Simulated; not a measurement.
# TlS: energies, forces and stress near the listed structure, part 2 of 2

Aim: see how energy, forces, stress and gap of TlS answer to moves of single atoms, further strains and shifts, distortions that keep the symmetry, other functionals. Nothing is relaxed unless a step says so.

DFT PBEsol, scalar-relativistic, plane waves, PAW. Earlier steps stand in the parts before.

### 6 A distortion that keeps the symmetry

The change: strain xx, yy, zz, yz, xz, xy = -1.0, -1.0, -1.0, +0.0, +0.0, +0.0 %.

input.yaml reads:

```yaml
crystal:
  lattice:
    - [3.5602179952, 0.0, 0.0]
    - [0.0, 3.5602179952, 0.0]
    - [0.0, 0.0, 3.5602179952]
  atoms:
    - { symbol: Tl, position: [0.5, 0.5, 0.5] }
    - { symbol: S, position: [0.0, 0.0, 0.0] }
basis:
  ecutwfc: 420
kpoints:
  mp_grid: { grid: [12, 12, 12] }
hamiltonian:
  xc: pbesol
scf:
  occupations: { method: gaussian, width: 0.1 }
output:
  forces: true
  stress: true
  eigenvalues: true
  populations: true
  write_density: true
  write_potential: true
  elf: true
  volumetric_format: npy
```

Command:

```
$ dft run input.yaml --threads 1 --pin off --max-ram 1331MiB --backend cpu --events-out ev --progress --plain --runs-dir out
```

What it wrote (excerpt; [...] marks lines left out):

```text
Warning: RAYON_NUM_THREADS=1 ignored (pool sized by the plan → 1); use --threads N
[...]
Pseudopotentials: kind: paw
Pseudopotential: Tl, paw, valence charge 13, recommended cutoff 420 eV (normal), Tl.paw
Pseudopotential: S, paw, valence charge 6, recommended cutoff 420 eV (normal), S.paw
Functional definition: PBEsol
[...]
Crystal: 2 atoms, lattice volume = 45.126 Å³
Basis set: ecut = 420 eV, 895 PW (Γ), exchange–correlation on 48×48×48 points (8 copies of the dense FFT grid, shifted against one another)
Bands: 14, of which v1, the nominal top of the filled ones, is band 10 counted from 1 (9 counted from 0)
Symmetry: 48 space group operations
Space group: Pm-3m (ITA 221), of the structure as read, at distance tolerance 3.6e-5 Å
k-points: 84 of 1728
[...]
SCF iter   1: F=—  HF=-12180.605115 eV  |F-HF|=—  |Δ(HF+E_count)|=         —  Δρ=3.79e-3  dr2=9.35e-3  ethr=1.77e-3  ⟨swp⟩=5.4  Hψ=6627  notcnv=0
[...]
SCF converged after 6 iterations
Free energy (F): -12180.600878 eV
[...]
E sigma→0 (E₀):  -12180.597436 eV
Entropy (-TS):   -0.006884 eV (-3.442 meV/atom)
Fermi energy:    8.471458 eV
[...]
--- Forces (eV/Å), atoms counted from 1 ---
  atom   1  Tl     0.00000000    -0.00000000     0.00000000
  atom   2  S     -0.00000000     0.00000000     0.00000000
[...]
--- Stress (GPa, compression-positive) ---
       -2.097470       0.000000       0.000000
       -0.000000      -2.097470       0.000000
        0.000000       0.000000      -2.097470
  P = ⅓ Tr σ = -2.0975 GPa (-20.975 kbar)
--- Band table (eV; the first three rows and the last of 84) ---
  k-point 0: bands = ["-4.3675", "-2.1910", "-2.1910", "-1.7375", "-1.7375", "-1.7375", "4.4463", "7.3684", "7.3684", "7.3684", "15.1462", "15.1462", "17.8695", "17.8695"]
[...]
--- Löwdin populations: 2 sites ---
  site symbol       q [e]
     0     Tl     12.8024
     1      S      6.1423
  spilling = 0.002910 (of n_electrons = 19.000000)
```

It took 7 s on 1 thread of an x86-64 CPU, shared host; peak memory 0.35 GiB.

By site:

```csv
atom,Löwdin electrons
Tl1,12.80
S2,6.14
```

### 7 Changed: ecutwfc 300 eV

Edit input.yaml of step 6 so:

```diff
@@ -9,3 +9,3 @@
 basis:
-  ecutwfc: 420
+  ecutwfc: "300 eV"
 kpoints:
@@ -18,8 +18,3 @@
   forces: true
+  eigenvalues: true
   stress: true
-  eigenvalues: true
-  populations: true
-  write_density: true
-  write_potential: true
-  elf: true
-  volumetric_format: npy
```

Command:

```
$ dft run input.yaml --threads 1 --pin off --max-ram 1331MiB --backend cpu --events-out ev --progress --plain --runs-dir out
```

What it wrote (excerpt; [...] marks lines left out):

```text
Warning: basis.ecutwfc = 300 eV is below the records' recommended 420 eV, and the density's cutoff is lower with it unless basis.ecutrho_ratio is high enough to keep the records' density cutoff: compare with a run at a higher cutoff
Warning: RAYON_NUM_THREADS=1 ignored (pool sized by the plan → 1); use --threads N
[...]
[... 4 set-up lines as earlier in the session ...]
[...]
Crystal: 2 atoms, lattice volume = 45.126 Å³
Basis set: ecut = 300 eV, 515 PW (Γ), exchange–correlation on 48×48×48 points (8 copies of the dense FFT grid, shifted against one another)
Bands: 14, of which v1, the nominal top of the filled ones, is band 10 counted from 1 (9 counted from 0)
[... 2 set-up lines as earlier in the session ...]
k-points: 84 of 1728
[...]
SCF iter   1: F=—  HF=-12180.534260 eV  |F-HF|=—  |Δ(HF+E_count)|=         —  Δρ=4.68e-3  dr2=1.16e-2  ethr=1.77e-3  ⟨swp⟩=5.3  Hψ=6630  notcnv=0
[...]
SCF iter   6: F=-12180.528120 eV  HF=-12180.528120 eV  |F-HF|=8.91e-11  |Δ(HF+E_count)|=   4.18e-8  Δρ=1.61e-6  dr2=5.55e-10  ethr=5.03e-10  ⟨swp⟩=3.0  Hψ=4627  notcnv=0
[...]
SCF converged after 6 iterations
Free energy (F): -12180.528120 eV
[...]
E sigma→0 (E₀):  -12180.524667 eV
Entropy (-TS):   -0.006906 eV (-3.453 meV/atom)
Fermi energy:    8.472898 eV
[...]
--- Forces (eV/Å), atoms counted from 1 ---
  atom   1  Tl     0.00000000     0.00000000     0.00000000
  atom   2  S     -0.00000000     0.00000000    -0.00000000
[...]
--- Stress (GPa, compression-positive) ---
       -2.001375      -0.000000       0.000000
       -0.000000      -2.001375       0.000000
        0.000000       0.000000      -2.001375
  P = ⅓ Tr σ = -2.0014 GPa (-20.014 kbar)
--- Band table (eV; the first three rows and the last of 84) ---
  k-point 0: bands = ["-4.3634", "-2.2255", "-2.2255", "-1.7744", "-1.7744", "-1.7744", "4.4486", "7.3697", "7.3697", "7.3697", "15.1889", "15.1889", "17.8714", "17.8714"]
[...]
```

It took 4 s on 1 thread of an x86-64 CPU, shared host; peak memory 0.33 GiB.

```csv
run,ending,energy change,pressure (GPa),gap (eV),force (eV/Å),cycles,time
step 6,converged,0,-2.1,0.00,0.00,6,7 s
variant,converged,+36.4 meV/atom,-2.0,0.00,0.00,6,4 s
```

Changing the cutoff moves the energy by +36.4 meV/atom. The lower cutoff gives the higher energy: the smaller basis describes the state less well. The log warns that the cutoff is under what these potentials recommend, so the shift is basis error. The variant is not converged in its settings.

### 8 Functional and cell changed: PBE

The change: strain xx, yy, zz, yz, xz, xy = -1.6, -1.6, -1.6, +0.0, +0.0, +0.0 %.

input.yaml reads:

```yaml
crystal:
  lattice:
    - [3.5373497566, 0.0, 0.0]
    - [0.0, 3.5373497566, 0.0]
    - [0.0, 0.0, 3.5373497566]
  atoms:
    - { symbol: Tl, position: [0.5, 0.5, 0.5] }
    - { symbol: S, position: [0.0, 0.0, 0.0] }
basis:
  ecutwfc: 420
kpoints:
  mp_grid: { grid: [12, 12, 12] }
hamiltonian:
  xc: pbe
scf:
  occupations: { method: gaussian, width: 0.1 }
output:
  forces: true
  stress: true
  eigenvalues: true
```

Command:

```
$ dft run input.yaml --threads 1 --pin off --max-ram 1331MiB --backend cpu --events-out ev --progress --plain --runs-dir out
```

What it wrote (excerpt; [...] marks lines left out):

```text
Warning: RAYON_NUM_THREADS=1 ignored (pool sized by the plan → 1); use --threads N
[...]
[... 3 set-up lines as earlier in the session ...]
Functional definition: PBE
[...]
Crystal: 2 atoms, lattice volume = 44.262 Å³
Basis set: ecut = 420 eV, 847 PW (Γ), exchange–correlation on 48×48×48 points (8 copies of the dense FFT grid, shifted against one another)
Bands: 14, of which v1, the nominal top of the filled ones, is band 10 counted from 1 (9 counted from 0)
[... 1 set-up line as earlier in the session ...]
Space group: Pm-3m (ITA 221), of the structure as read, at distance tolerance 3.5e-5 Å
k-points: 84 of 1728
[...]
SCF iter   1: F=—  HF=-12346.111786 eV  |F-HF|=—  |Δ(HF+E_count)|=         —  Δρ=1.89e-3  dr2=2.39e-3  ethr=1.77e-3  ⟨swp⟩=5.4  Hψ=6649  notcnv=0
[...]
SCF iter   6: F=-12346.110292 eV  HF=-12346.110292 eV  |F-HF|=1.09e-11  |Δ(HF+E_count)|=   1.46e-7  Δρ=2.26e-6  dr2=1.71e-9  ethr=5.26e-10  ⟨swp⟩=5.6  Hψ=5566  notcnv=0
[...]
SCF converged after 6 iterations
Free energy (F): -12346.110292 eV
[...]
E sigma→0 (E₀):  -12346.107009 eV
Entropy (-TS):   -0.006567 eV (-3.284 meV/atom)
Fermi energy:    8.878836 eV
[...]
--- Forces (eV/Å), atoms counted from 1 ---
  atom   1  Tl     0.00000000    -0.00000000     0.00000000
  atom   2  S     -0.00000000    -0.00000000     0.00000000
[...]
--- Stress (GPa, compression-positive) ---
        2.882928      -0.000000       0.000000
        0.000000       2.882928       0.000000
        0.000000       0.000000       2.882928
  P = ⅓ Tr σ = 2.8829 GPa (28.829 kbar)
--- Band table (eV; the first three rows and the last of 84) ---
  k-point 0: bands = ["-4.0746", "-1.8608", "-1.8608", "-1.3898", "-1.3898", "-1.3898", "4.9510", "7.7495", "7.7495", "7.7495", "15.6592", "15.6592", "18.5045", "18.5045"]
[...]
```

It took 4.9 s on 1 thread of an x86-64 CPU, shared host; peak memory 0.35 GiB.

### 9 Changing settings: ecutwfc 33.1 Ry

Edit input.yaml of step 8 so:

```diff
@@ -9,3 +9,3 @@
 basis:
-  ecutwfc: 420
+  ecutwfc: "33.1 Ry"
 kpoints:
@@ -18,3 +18,3 @@
   forces: true
+  eigenvalues: true
   stress: true
-  eigenvalues: true
```

Command:

```
$ dft run input.yaml --threads 1 --pin off --max-ram 1331MiB --backend cpu --events-out ev --progress --plain --runs-dir out
```

What it wrote (excerpt; [...] marks lines left out):

```text
Warning: RAYON_NUM_THREADS=1 ignored (pool sized by the plan → 1); use --threads N
[...]
[... 4 set-up lines as earlier in the session ...]
[...]
Crystal: 2 atoms, lattice volume = 44.262 Å³
Basis set: ecut = 450.3484423711014 eV, 949 PW (Γ), exchange–correlation on 50×50×50 points (8 copies of the dense FFT grid, shifted against one another)
Bands: 14, of which v1, the nominal top of the filled ones, is band 10 counted from 1 (9 counted from 0)
[... 2 set-up lines as earlier in the session ...]
k-points: 84 of 1728
[...]
SCF iter   1: F=—  HF=-12346.112585 eV  |F-HF|=—  |Δ(HF+E_count)|=         —  Δρ=1.85e-3  dr2=2.39e-3  ethr=1.77e-3  ⟨swp⟩=5.5  Hψ=6650  notcnv=0
[...]
SCF iter   6: F=-12346.111161 eV  HF=-12346.111161 eV  |F-HF|=3.95e-10  |Δ(HF+E_count)|=   1.62e-7  Δρ=2.50e-6  dr2=2.30e-9  ethr=5.26e-10  ⟨swp⟩=5.6  Hψ=5549  notcnv=0
[...]
SCF converged after 6 iterations
Free energy (F): -12346.111161 eV
[...]
E sigma→0 (E₀):  -12346.107878 eV
Entropy (-TS):   -0.006566 eV (-3.283 meV/atom)
Fermi energy:    8.878795 eV
[...]
--- Forces (eV/Å), atoms counted from 1 ---
  atom   1  Tl     0.00000000    -0.00000000     0.00000000
  atom   2  S     -0.00000000    -0.00000000     0.00000000
[...]
--- Stress (GPa, compression-positive) ---
        2.882050      -0.000000       0.000000
       -0.000000       2.882050       0.000000
        0.000000       0.000000       2.882050
  P = ⅓ Tr σ = 2.8821 GPa (28.821 kbar)
--- Band table (eV; the first three rows and the last of 84) ---
  k-point 0: bands = ["-4.0746", "-1.8616", "-1.8616", "-1.3906", "-1.3906", "-1.3906", "4.9510", "7.7495", "7.7495", "7.7495", "15.6590", "15.6590", "18.5044", "18.5044"]
[...]
```

Run time: 6.2 s. Hardware: 1 thread of an x86-64 CPU, shared host; peak memory 0.36 GiB.

```csv
run,ending,energy change,pressure (GPa),gap (eV),force (eV/Å),cycles,time
step 8,converged,0,2.9,0.00,0.00,6,4.9 s
variant,converged,-0.4 meV/atom,2.9,0.00,0.00,6,6.2 s
```

Changing the cutoff hardly moves the energy: -0.4 meV/atom.

### 10 Results

What follows sums up all 2 parts.

| step | case | energy (meV/atom) | pressure (GPa) | largest force (eV/Å) | gap on the mesh (eV) |
| --- | --- | --- | --- | --- | --- |
| 2 | a change within a subgroup | +0.0 | -5.1 | 0.00 | 0.00 |
| 4 | one atom moved | -43.5 | -3.2 | 0.04 | 0.00 |
| 6 | a distortion that keeps the symmetry | -60.3* | -2.1 | 0.00 | 0.00 |
| 8 | functional and cell changed: PBE | n/a | 2.9 | 0.00 | 0.00 |

Energies are counted from step 2, with the smearing taken to zero; a star marks another k mesh, which can shift energies by itself, so starred rows don't rank against the others. Other atoms or functionals have another zero of energy (n/a). A gap of 0.00 means none on the mesh at this level.

The distorted cells of the listed formula and level show no gap on the mesh. The runs treat Tl without spin-orbit coupling. The final runs have no spin polarisation, so no magnetic state was tried and one may lie lower.
